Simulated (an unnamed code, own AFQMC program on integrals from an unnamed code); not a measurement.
# The indium atom (doublet): AFQMC on the coupled-cluster ladder, def2-TZVP, part 2 of 2

unnamed code, Gaussian basis, and an in-house AFQMC program on its integrals; all values are calculated; def2-TZVP, frozen cores.

**10. B2PLYP (unrestricted)**

in.yaml reads:

```yaml
crystal:
  periodic: [false, false, false]
  atoms:
    - {symbol: In, position_ang: [0.000000, 0.000000, 0.000000]}
basis:
  gaussian: {orbitals: def2-TZVP}
magnetization: {spin_polarized: true, initial_magnetization: 1}
hamiltonian: {xc: {name: B2PLYP}}
correlation: {electrons: outside_noble_gas}
```

Run with:

```sh
dft run in.yaml --threads 1 --pin off --events-out ev --progress --plain --max-ram 8192MiB --backend cpu
```

Output, shortened:

```text
Functional definition: B2PLYP
  name "B2PLYP"
  cite "Grimme, J. Chem. Phys. 124, 034108 (2006) doi:10.1063/1.2148954"
  cite "Becke, Phys. Rev. A 38, 3098 (1988) doi:10.1103/PhysRevA.38.3098"
  cite "Lee, Yang & Parr, Phys. Rev. B 37, 785 (1988) doi:10.1103/PhysRevB.37.785"
[...]
323 factors; integrals over basis functions are off by at most 1.3e-4 eV
[...]
mean field -5165.33745104 eV, -189.8226501342 hartree, gradient 1.3e-6 eV, S^2 0.754694; 0 other end points of the search recorded, 0 dependent functions left out
9 core orbitals not correlated: weight in the atoms' cores, before any rotation towards them, 1.000 or more for the frozen orbitals, at most 0.000 for the correlated occupied ones
reference -5165.33755166 eV, -189.8226538318 hartree; 2, 1 occupied and 39, 40 virtual orbitals, 323 factors
second order -1.05966622 eV of doubles, -0.00000000 eV of singles
Total energy: -5165.62366154 eV, -189.8331681760 hartree
```

Wall time 1.3 s (1 thread of AMD EPYC 7R13 (Zen 3), shared host); peak memory 0.71 GiB.

From the report: ⟨S²⟩ of the determinant 0.755 (pure doublet: 0.75).

**11. Full CI (quartet)**

in.yaml reads:

```yaml
crystal:
  periodic: [false, false, false]
  atoms:
    - {symbol: In, position_ang: [0.000000, 0.000000, 0.000000]}
basis:
  gaussian: {orbitals: def2-TZVP}
magnetization: {spin_polarized: false, initial_magnetization: 3}
correlation: {method: fci, electrons: outside_noble_gas}
```

Run with:

```sh
dft run in.yaml --threads 1 --pin off --events-out ev --progress --plain --max-ram 24576MiB --backend cuda --devices 0, --max-vram 18GiB
```

Output, shortened:

```text
Functional definition: HF
  name "HF"
  cite "Fock, Z. Phys. 61, 126 (1930) doi:10.1007/BF01340294"
  parent pbe
[...]
480 factors; integrals over basis functions are off by at most 2.2e-8 eV
[...]
mean field -5145.71631210 eV, -189.1015865777 hartree, gradient 2.5e-6 eV, S^2 3.750000; 3 other end points of the search recorded, 0 dependent functions left out
[...]
9 core orbitals not correlated: weight in the atoms' cores, before any rotation towards them, 1.000 or more for the frozen orbitals, at most 0.000 for the correlated occupied ones
reference -5145.71631210 eV, -189.1015865777 hartree; 3, 0 occupied and 38, 41 virtual orbitals, 480 factors
state -5146.00606266 eV, -189.1122347146 hartree
Total energy: -5146.00606266 eV, -189.1122347146 hartree
```

Run time: 5.5 s. Hardware: 1 × NVIDIA H100 80GB HBM3 with 1 thread of AMD EPYC 7R13 (Zen 3), shared host; peak host memory 0.78 GiB.

From the report: 1,322 determinants, symmetry B2g.

**12. Phaseless AFQMC, CISD trial on UHF**

It reads the integrals that the CCSD(T) run on this determinant wrote.

Run with:

```sh
afqmc ham --method phaseless --trial cisd --walkers 4000 --populations 20 --least-time 60 --time-step 0.005 --steps-per-block 50 --equilibration-blocks 28 --max-blocks 4000 --target-error 7e-05 --factor-cut 1e-05 --start spin_pure --seed 5595 --release-times 0.24,0.5,1,1.5 --release-step 0.02 --release-every 3 --taylor-order 6
```

Output:

```text
orbitals 41  electrons 2 1  factors 311 of 323
reference energy -189.21003317 Eh
CCSD correlation -0.04141272 Eh in 9 cycles, weight of the determinant in the CISD state 0.9460
energy of the start -189.251427 Eh
 block  time / (1/Eh)  mean weight  energy / Eh
     1     0.250  1.0000  -189.251468
     2     0.500  1.0000  -189.251552
     3     0.750  1.0000  -189.251639
     4     1.000  1.0000  -189.251731
     5     1.250  0.9999  -189.251815
     6     1.500  1.0000  -189.251904
     7     1.750  0.9999  -189.251992
     8     2.000  0.9999  -189.252055
     9     2.250  1.0000  -189.252107
    10     2.500  1.0000  -189.252150
    11     2.750  0.9999  -189.252210
    12     3.000  0.9999  -189.252218
    13     3.250  1.0000  -189.252260
    14     3.500  0.9998  -189.252220
    15     3.750  0.9999  -189.252247
    16     4.000  1.0000  -189.252209
    17     4.250  1.0000  -189.252203
    18     4.500  1.0000  -189.252245
    19     4.750  1.0000  -189.252253
    20     5.000  0.9999  -189.252286
    21     5.250  1.0000  -189.252369
    22     5.500  1.0000  -189.252308
    23     5.750  0.9999  -189.252292
    24     6.000  0.9999  -189.252268
    25     6.250  1.0001  -189.252324
    26     6.500  1.0001  -189.252426
    27     6.750  0.9998  -189.252257
    28     7.000  1.0000  -189.252330
    29     7.250  0.9999  -189.252317
    30     7.500  1.0000  -189.252279
    31     7.750  1.0000  -189.252267
    32     8.000  0.9999  -189.252263
    33     8.250  0.9999  -189.252297
    34     8.500  0.9999  -189.252304
    35     8.750  1.0001  -189.252394
    36     9.000  1.0000  -189.252436
    37     9.250  1.0000  -189.252479
    38     9.500  1.0000  -189.252474
    39     9.750  1.0000  -189.252421
    40    10.000  1.0000  -189.252371
    41    10.250  1.0001  -189.252356
    42    10.500  1.0000  -189.252311
    43    10.750  1.0001  -189.252333
    44    11.000  1.0001  -189.252306
    45    11.250  1.0001  -189.252338
    46    11.500  1.0000  -189.252330
    47    11.750  0.9998  -189.252327
    48    12.000  1.0001  -189.252382
    49    12.250  1.0001  -189.252384
    50    12.500  0.9999  -189.252390
    51    12.750  1.0000  -189.252351
    52    13.000  1.0000  -189.252396
    53    13.250  1.0000  -189.252383
    54    13.500  1.0000  -189.252319
    55    13.750  1.0001  -189.252323
    56    14.000  1.0000  -189.252359
    57    14.250  0.9999  -189.252421
    58    14.500  0.9997  -189.252354
    59    14.750  0.9999  -189.252301
    60    15.000  0.9999  -189.252378
    61    15.250  0.9999  -189.252385
    62    15.500  0.9999  -189.252376
    63    15.750  1.0000  -189.252319
    64    16.000  0.9999  -189.252361
    65    16.250  1.0001  -189.252419
    66    16.500  1.0001  -189.252342
    67    16.750  1.0000  -189.252420
    68    17.000  1.0000  -189.252387
    69    17.250  1.0001  -189.252325
    70    17.500  1.0000  -189.252385
    71    17.750  1.0001  -189.252351
    72    18.000  0.9999  -189.252399
    73    18.250  0.9998  -189.252439
    74    18.500  1.0000  -189.252421
    75    18.750  0.9999  -189.252441
    76    19.000  1.0000  -189.252520
    77    19.250  1.0000  -189.252429
    78    19.500  1.0000  -189.252311
error from the spread of 20 populations
released: time / (1/Eh)  energy / Eh  error  mean overlap
  0.24  -189.252447  0.000045  0.9990
  0.50  -189.252376  0.000014  0.9996
  1.00  -189.252412  0.000013  0.9988
  1.50  -189.252418  0.000009  0.9972
energy -189.252367 +/- 0.000017 Eh
```

Hardware: 1 × NVIDIA H100 80GB HBM3 with 1 thread of AMD EPYC 7R13 (Zen 3), shared host.

Energy -5149.8193 ± 0.0005 eV. Caveats: constraint bias not in the error.

**13. Phaseless AFQMC, single-determinant trial on UHF**

It reads the integrals that the CCSD(T) run on this determinant wrote.

Run with:

```sh
afqmc ham --method phaseless --trial hf --walkers 4000 --populations 20 --least-time 40 --time-step 0.005 --steps-per-block 20 --equilibration-blocks 112 --max-blocks 4000 --target-error 0.00033 --factor-cut 1e-05 --start spin_pure --seed 138 --taylor-order 6
```

Output:

```text
orbitals 41  electrons 2 1  factors 311 of 323
reference energy -189.21003317 Eh
CCSD correlation -0.04141272 Eh in 9 cycles, weight of the determinant in the CISD state 0.9460
energy of the start -189.210099 Eh
 block  time / (1/Eh)  mean weight  energy / Eh
     1     0.100  1.0001  -189.214224
     2     0.200  1.0002  -189.217671
     3     0.300  1.0001  -189.220636
     4     0.400  1.0002  -189.223451
     5     0.500  1.0001  -189.225667
     6     0.600  1.0002  -189.227930
     7     0.700  1.0002  -189.229657
     8     0.800  1.0000  -189.231404
     9     0.900  1.0000  -189.232940
    10     1.000  1.0000  -189.234553
    13     1.300  1.0001  -189.237959
    19     1.900  1.0000  -189.242577
    25     2.500  1.0000  -189.244922
    31     3.100  1.0000  -189.247799
    37     3.700  1.0000  -189.249212
    43     4.300  1.0000  -189.249381
    49     4.900  0.9999  -189.251340
    55     5.500  1.0000  -189.250801
    61     6.100  1.0000  -189.250820
    67     6.700  1.0000  -189.250915
    73     7.300  1.0001  -189.250641
    79     7.900  1.0000  -189.251620
    85     8.500  1.0000  -189.251015
    91     9.100  1.0001  -189.251192
    97     9.700  1.0002  -189.250982
   103    10.300  1.0001  -189.250521
   109    10.900  1.0000  -189.250989
   115    11.500  1.0001  -189.251580
   121    12.100  1.0001  -189.250623
   127    12.700  1.0000  -189.249993
   133    13.300  0.9998  -189.251093
   139    13.900  0.9999  -189.251021
   145    14.500  0.9999  -189.251466
   151    15.100  1.0001  -189.250356
   157    15.700  1.0001  -189.249021
   163    16.300  0.9998  -189.249660
   169    16.900  1.0000  -189.250097
   175    17.500  1.0001  -189.250991
   181    18.100  1.0000  -189.249969
   187    18.700  1.0001  -189.249483
   193    19.300  1.0001  -189.249372
   199    19.900  0.9999  -189.249566
   205    20.500  0.9998  -189.249910
   211    21.100  1.0001  -189.249959
   217    21.700  0.9996  -189.250776
   223    22.300  0.9999  -189.248631
   229    22.900  0.9999  -189.249278
   235    23.500  1.0000  -189.249925
   241    24.100  1.0001  -189.251488
error from the spread of 20 populations
energy -189.250202 +/- 0.000326 Eh
```

1 × NVIDIA H100 80GB HBM3 with 1 thread of AMD EPYC 7R13 (Zen 3), shared host.

Energy -5149.7604 ± 0.0089 eV. Caveats: constraint bias not in the error.

**14. Free-projection AFQMC, CISD trial on UHF**

It reads the integrals that the CCSD(T) run on this determinant wrote.

Run with:

```sh
afqmc ham --method free --trial cisd --walkers 4000 --time-step 0.03 --max-blocks 4000 --target-error 0.00013 --factor-cut 1e-05 --seed 3136 --times 0,0.3,0.6,1.2,1.8,2.4,3.6,4.8,6 --taylor-order 8
```

Output:

```text
orbitals 41  electrons 2 1  factors 311 of 323
reference energy -189.21003317 Eh
CCSD correlation -0.04141272 Eh in 9 cycles, weight of the determinant in the CISD state 0.9460
repeat  energy at the last time / Eh  error
    10  -189.252451  0.000020
    20  -189.252442  0.000011
    30  -189.252436  0.000008
time / (1/Eh)  energy / Eh  error  mean overlap
  0.00  -189.251447  0.000000  1.0572
  0.30  -189.251821  0.000001  1.0567
  0.60  -189.252035  0.000002  1.0563
  1.20  -189.252247  0.000003  1.0563
  1.80  -189.252335  0.000003  1.0563
  2.40  -189.252379  0.000004  1.0561
  3.60  -189.252409  0.000005  1.0567
  4.80  -189.252419  0.000006  1.0593
  6.00  -189.252437  0.000008  1.0605
energy -189.252437 +/- 0.000008 Eh
```

Hardware: 1 × NVIDIA H100 80GB HBM3 with 1 thread of AMD EPYC 7R13 (Zen 3), shared host.

Energy -5149.8212 ± 0.0002 eV. Caveats: remainder of the start not in the error.

**15. AFQMC on the ladder**

The full CI on restricted orbitals is not used as the yardstick for these unrestricted rows.

On the UHF determinant, counted from CCSD(T) (a yardstick, not exact):

| level | energy (eV) | from CCSD(T) (meV) | statistical error (meV) |
| --- | --- | --- | --- |
| HF | -5148.6673 | +1146.8 |  |
| MP2 | -5149.4813 | +332.8 |  |
| CCSD | -5149.7942 | +19.9 |  |
| CCSD(T) | -5149.8141 | 0.0 |  |
| Phaseless AFQMC, CISD trial, step 0.005, 4000 walkers | -5149.8193 | -5.1 | 0.5 |
| Phaseless AFQMC, single-determinant trial, step 0.005, 4000 walkers | -5149.7604 | +53.8 | 8.9 |
| Free-projection AFQMC, CISD trial, step 0.03, 4000 walkers | -5149.8212 | -7.0 | 0.2 |

The functionals' totals stand on their own zeros and serve differences with other points: PBE -5173.357 eV; r2SCAN -5175.102 eV; PBE0 -5173.265 eV; B3LYP -5175.242 eV; wB97M-V -5171.819 eV; B2PLYP -5165.624 eV.

**16. Outcome**

This closing draws on all 2 parts.

| quantity | value |
| --- | --- |
| Phaseless AFQMC, CISD trial on UHF from CCSD(T) | -5.1 ± 0.5 meV |
| Phaseless AFQMC, single-determinant trial on UHF from CCSD(T) | +53.8 ± 8.9 meV |
| Free-projection AFQMC, CISD trial on UHF from CCSD(T) | -7.0 ± 0.2 meV |

**Reading.** On UHF the phaseless walk with the CISD trial lies -5.1 meV from CCSD(T), 11 times its error bar. A single-determinant trial moves the result by +58.9 meV. Free projection has no constraint; at the last time it gives -7.0 ± 0.2 meV, and from a start that isn't spin pure other spins can mix in. Error bars are statistical and leave out the constraint, the time step and what remains of the start. In carries a core potential, and spin-orbit coupling is left out.
